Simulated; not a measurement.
# CH3Cl3HfS: one molecule under many settings, part 2 of 2

Gaussian basis; the settings change from run to run. Earlier steps stand in the parts before.

### 7 B97/def2-mTZVP

in.yaml

```yaml
crystal:
  periodic: [false, false, false]
  atoms:
    - {symbol: C, position_ang: [-0.044410, -1.342095, 0.817494]}
    - {symbol: S, position_ang: [1.369106, -0.815092, -0.216170]}
    - {symbol: Hf, position_ang: [0.191121, 1.177339, -0.795162]}
    - {symbol: Cl, position_ang: [-1.808390, 0.592807, -1.850436]}
    - {symbol: Cl, position_ang: [1.570672, 2.386568, -2.215288]}
    - {symbol: Cl, position_ang: [-0.272359, 2.374267, 1.155712]}
    - {symbol: H, position_ang: [0.299101, -1.454136, 1.844276]}
    - {symbol: H, position_ang: [-0.881918, -0.632221, 0.826793]}
    - {symbol: H, position_ang: [-0.422922, -2.287436, 0.432781]}
basis:
  gaussian: {orbitals: def2-mTZVP}
hamiltonian: {xc: {name: B97}}
output: {forces: true}
```

Run with:

```
> dft run in.yaml --threads 4 --pin off --events-out ev --progress --plain --max-ram 11315MiB
```

Output, shortened:

```text
Functional definition: B97
  name "B97"
  cite "Becke, J. Chem. Phys. 107, 8554 (1997) doi:10.1063/1.475007"
[...]
      + integral(e_c_pw_opposite_spin*poly(b97_u_opposite, cos0, cos1, cos2))
1434 factors; integrals over basis functions are off by at most 1.1e-3 eV
[...]
mean field -50798.16323057 eV, -1866.7980664918 hartree, gradient 1.7e-5 eV, S^2 0.000000; 0 other end points of the search recorded, 0 dependent functions left out
[...]
reference -50798.16325937 eV, -1866.7980675499 hartree; 44, 44 occupied and 108, 108 virtual orbitals, 1434 factors
Total energy: -50798.16325937 eV, -1866.7980675499 hartree
Atom 0 at    -0.044410    -1.342095     0.817494 Å, force    -0.394444    -0.225688     0.332901 eV/Å
Atom 1 at     1.369106    -0.815092    -0.216170 Å, force     0.606919    -0.045293    -0.283726 eV/Å
Atom 2 at     0.191121     1.177339    -0.795162 Å, force     0.099033     0.041951    -0.073615 eV/Å
Atom 3 at    -1.808390     0.592807    -1.850436 Å, force    -0.355171    -0.092562    -0.201192 eV/Å
Atom 4 at     1.570672     2.386568    -2.215288 Å, force     0.228958     0.211101    -0.242759 eV/Å
Atom 5 at    -0.272359     2.374267     1.155712 Å, force    -0.078298     0.228548     0.341354 eV/Å
Atom 6 at     0.299101    -1.454136     1.844276 Å, force    -0.029321    -0.027497     0.041111 eV/Å
Atom 7 at    -0.881918    -0.632221     0.826793 Å, force    -0.043873    -0.056955     0.056816 eV/Å
Atom 8 at    -0.422922    -2.287436     0.432781 Å, force    -0.033804    -0.033604     0.029110 eV/Å
Dipole moment:    -0.098599    -0.333415     0.247456 e Å
```

Run time: 9.5 s. Hardware: 4 threads of Arm Neoverse V1, shared host.

Largest force 0.671 eV/Å, dipole 2.05 D.

### 8 HF/x2c-TZVPPall

This run has high accuracy.

in.yaml: that of step 7 with these lines changed.

```diff
@@ -13,4 +13,5 @@
 basis:
-  gaussian: {orbitals: def2-mTZVP}
-hamiltonian: {xc: {name: B97}}
+  gaussian: {orbitals: x2c-TZVPPall}
+hamiltonian: {xc: {name: HF}}
+accuracy: high
 output: {forces: true}
```

Same command.

Output, shortened:

```text
Functional definition: HF
  name "HF"
  cite "Fock, Z. Phys. 61, 126 (1930) doi:10.1007/BF01340294"
  parent pbe
[...]
5491 factors; integrals over basis functions are off by at most 1.5e-7 eV
[...]
mean field -459776.78894823 eV, -16896.4853459468 hartree, gradient 1.2e-8 eV, S^2 0.000000; 0 other end points of the search recorded, 0 dependent functions left out
[...]
reference -459776.78894823 eV, -16896.4853459468 hartree; 74, 74 occupied and 264, 264 virtual orbitals, 5491 factors
Total energy: -459776.78894823 eV, -16896.4853459468 hartree
Relativity: scalar
Atom 0 at    -0.044410    -1.342095     0.817494 Å, force    -0.386022    -0.304761     0.375399 eV/Å
Atom 1 at     1.369106    -0.815092    -0.216170 Å, force     0.229464    -0.153906    -0.026896 eV/Å
Atom 2 at     0.191121     1.177339    -0.795162 Å, force     0.069053     0.008749    -0.038252 eV/Å
Atom 3 at    -1.808390     0.592807    -1.850436 Å, force    -0.302046    -0.032565    -0.188410 eV/Å
Atom 4 at     1.570672     2.386568    -2.215288 Å, force     0.190121     0.207986    -0.221234 eV/Å
Atom 5 at    -0.272359     2.374267     1.155712 Å, force    -0.073132     0.233093     0.260538 eV/Å
Atom 6 at     0.299101    -1.454136     1.844276 Å, force    -0.149350     0.014955    -0.359387 eV/Å
Atom 7 at    -0.881918    -0.632221     0.826793 Å, force     0.298045    -0.302685     0.027024 eV/Å
Atom 8 at    -0.422922    -2.287436     0.432781 Å, force     0.123868     0.329135     0.171217 eV/Å
Dipole moment:    -0.126651    -0.304412     0.244519 e Å
```

Wall time 76 s (4 threads of Arm Neoverse V1, shared host); peak memory 3.9 GiB.

Largest force 0.619 eV/Å, dipole 1.97 D.

### 9 wPBEh/x2c-TZVPPall

Set apart from the defaults: atoms shaken by 0.03 Å.

in.yaml

```yaml
crystal:
  periodic: [false, false, false]
  atoms:
    - {symbol: C, position_ang: [-0.108795, -1.321894, 0.787036]}
    - {symbol: S, position_ang: [1.386309, -0.846308, -0.257144]}
    - {symbol: Hf, position_ang: [0.178115, 1.138748, -0.801079]}
    - {symbol: Cl, position_ang: [-1.822964, 0.569840, -1.826814]}
    - {symbol: Cl, position_ang: [1.559688, 2.398461, -2.180632]}
    - {symbol: Cl, position_ang: [-0.289037, 2.325532, 1.171501]}
    - {symbol: H, position_ang: [0.283818, -1.424907, 1.861824]}
    - {symbol: H, position_ang: [-0.910301, -0.643454, 0.820959]}
    - {symbol: H, position_ang: [-0.423870, -2.316986, 0.462644]}
basis:
  gaussian: {orbitals: x2c-TZVPPall}
hamiltonian: {xc: {name: wPBEh}}
output: {forces: true}
```

The command is unchanged.

Output, shortened:

```text
Functional definition: wPBEh
  name "wPBEh"
  cite "Heyd, Scuseria & Ernzerhof, J. Chem. Phys. 118, 8207 (2003) doi:10.1063/1.1564060"
  cite "Krukau, Vydrov, Izmaylov & Scuseria, J. Chem. Phys. 125, 224106 (2006) doi:10.1063/1.2404663"
  cite "Heyd & Scuseria, J. Chem. Phys. 120, 7274 (2004) doi:10.1063/1.1668634"
  cite "Ernzerhof & Perdew, J. Chem. Phys. 109, 3313 (1998) doi:10.1063/1.476928"
  cite "Perdew, Burke & Ernzerhof, Phys. Rev. Lett. 77, 3865 (1996) doi:10.1103/PhysRevLett.77.3865"
  parent pbe
[...]
2545 factors; their error is unknown
121 factors; integrals over basis functions are off by at most 9.5e-7 eV
[...]
mean field -459975.35446941 eV, -16903.7824942574 hartree, gradient 4.3e-5 eV, S^2 0.000000; 0 other end points of the search recorded, 0 dependent functions left out
[...]
reference -459975.35453695 eV, -16903.7824967396 hartree; 74, 74 occupied and 264, 264 virtual orbitals, 2545 factors
Total energy: -459975.35453695 eV, -16903.7824967396 hartree
Relativity: scalar
Atom 0 at    -0.108795    -1.321894     0.787036 Å, force     2.725721    -1.627358     1.580065 eV/Å
Atom 1 at     1.386309    -0.846308    -0.257144 Å, force    -0.914651     0.147610     0.322604 eV/Å
Atom 2 at     0.178115     1.138748    -0.801079 Å, force     0.281774     0.223203     0.240519 eV/Å
Atom 3 at    -1.822964     0.569840    -1.826814 Å, force    -0.011361     0.003663    -0.055714 eV/Å
Atom 4 at     1.559688     2.398461    -2.180632 Å, force    -0.191911    -0.161908     0.131764 eV/Å
Atom 5 at    -0.289037     2.325532     1.171501 Å, force     0.081010    -0.213350    -0.330031 eV/Å
Atom 6 at     0.283818    -1.424907     1.861824 Å, force    -0.594216     0.256206    -1.564894 eV/Å
Atom 7 at    -0.910301    -0.643454     0.820959 Å, force    -1.213041     1.019631    -0.199743 eV/Å
Atom 8 at    -0.423870    -2.316986     0.462644 Å, force    -0.163325     0.352302    -0.124570 eV/Å
Dipole moment:    -0.112037    -0.352916     0.217634 e Å
```

Run time: 31 s. Hardware: 4 threads of Arm Neoverse V1, shared host; peak memory 2.4 GiB.

Largest force 3.546 eV/Å, dipole 2.06 D.

### 10 PBE/def2-mTZVPP

Options: charge +1, multiplicity 2, atoms shaken by 0.03 Å, D3(BJ) with three-body dispersion, relativity set to scalar.

in.yaml

```yaml
crystal:
  periodic: [false, false, false]
  atoms:
    - {symbol: C, position_ang: [-0.050524, -1.409873, 0.838543]}
    - {symbol: S, position_ang: [1.428962, -0.772613, -0.224412]}
    - {symbol: Hf, position_ang: [0.184278, 1.143902, -0.795183]}
    - {symbol: Cl, position_ang: [-1.830902, 0.566974, -1.823234]}
    - {symbol: Cl, position_ang: [1.583421, 2.418250, -2.203334]}
    - {symbol: Cl, position_ang: [-0.282578, 2.409800, 1.172812]}
    - {symbol: H, position_ang: [0.373575, -1.456838, 1.848310]}
    - {symbol: H, position_ang: [-0.923172, -0.615966, 0.817475]}
    - {symbol: H, position_ang: [-0.476629, -2.249773, 0.451933]}
basis:
  gaussian: {orbitals: def2-mTZVPP}
total_charge: 1
magnetization: {spin_polarized: true, initial_magnetization: 1}
hamiltonian: {xc: {name: PBE}, dispersion: d3bjatm, pseudopotentials: {relativity: scalar}}
```

Same command.

Output:

```text
Functional definition: PBE
  name "PBE"
  cite "Perdew, Burke & Ernzerhof, Phys. Rev. Lett. 77, 3865 (1996) doi:10.1103/PhysRevLett.77.3865"
  parent pbe
  parameter kappa = 0.804
  parameter beta = 0.06672455060314922
  exchange = pbe_x(kappa = kappa, mu = beta*pi^2/3)
  correlation = pbe_c(beta = beta)
1720 factors; their error is unknown
mean field evaluation 1: about -50893.9528 eV, gradient 4.4e1 eV
mean field evaluation 2: about -50868.7688 eV, gradient 7.4e1 eV
mean field evaluation 4: about -50898.6967 eV, gradient 2.3e1 eV
mean field evaluation 8: about -50903.1363 eV, gradient 2.1e0 eV
mean field evaluation 16: about -50903.1432 eV, gradient 1.4e-2 eV
mean field evaluation 32: about -50899.4826 eV, gradient 1.7e1 eV
mean field evaluation 64: about -50902.8297 eV, gradient 2.3e0 eV
mean field -50903.14322747 eV, -1870.6560102197 hartree, gradient 9.8e-6 eV, S^2 0.753764; 10 other end points of the search recorded, 0 dependent functions left out
reference -50903.14327247 eV, -1870.6560118735 hartree; 44, 43 occupied and 134, 135 virtual orbitals, 1720 factors
Total energy: -50903.47088208 eV, -1870.6680513046 hartree
Relativity: scalar
```

It took 14 s on 4 threads of Arm Neoverse V1, shared host.

⟨S²⟩ 0.754.

### 11 All runs side by side

| level | charge | multiplicity | geometry | functions | energy (eV) | time |
| --- | --- | --- | --- | --- | --- | --- |
| B2GP-PLYP/def2-SVP | 0 | 1 | relaxed | 133 | -50760.608 | 33 s |
| BHLYP/ANO-RCC-VTZP | 0 | 1 | relaxed | 312 | -459991.412 | 93 s |
| B3LYP5/def2-TZVPP | 0 | 1 | scaled | 297 | -50798.787 | 42 s |
| B97M-V/def2-TZVPP | 0 | 1 | relaxed | 297 | -50794.244 | 23 s |
| r2SCANh/def2-SVPD | 0 | 1 | scaled | 187 | -50782.420 | 35 s |
| B97/def2-mTZVP | 0 | 1 | relaxed | 152 | -50798.163 | 9.5 s |
| HF/x2c-TZVPPall | 0 | 1 | relaxed | 338 | -459776.789 | 76 s |
| wPBEh/x2c-TZVPPall | 0 | 1 | shaken | 338 | -459975.355 | 31 s |
| PBE/def2-mTZVPP | 1 | 2 | shaken | 178 | -50903.471 | 14 s |

### 12 What came out

The summary covers parts 1 to 2.

| quantity | value |
| --- | --- |
| runs | 9 |
| quickest | B97/def2-mTZVP, 9.5 s |
| slowest | BHLYP/ANO-RCC-VTZP, 93 s |
| spread of total energies, same state and geometry | 409230.8 eV |
| dipole, same state and geometry | 1.97 to 2.05 D |

In words: Run time spans a factor of 10, from B97/def2-mTZVP to BHLYP/ANO-RCC-VTZP. The jobs differ in tasks and options as well as level. The totals spread over 409231 eV; they can't be compared across methods or bases. Some of these runs are scalar-relativistic and others not, which shifts the totals of all-electron atoms past neon by several eV an atom and more; core potentials, where a basis has them, take the core out of the total altogether. At the PBE0-D4/def2-TZVP geometry and in the same state, the sound runs without point charges leave forces up to 0.67 eV/Å (B97/def2-mTZVP), against 3.5 eV/Å where the atoms were moved. At that geometry and state the dipole changes by 4 % between the lowest and highest value.
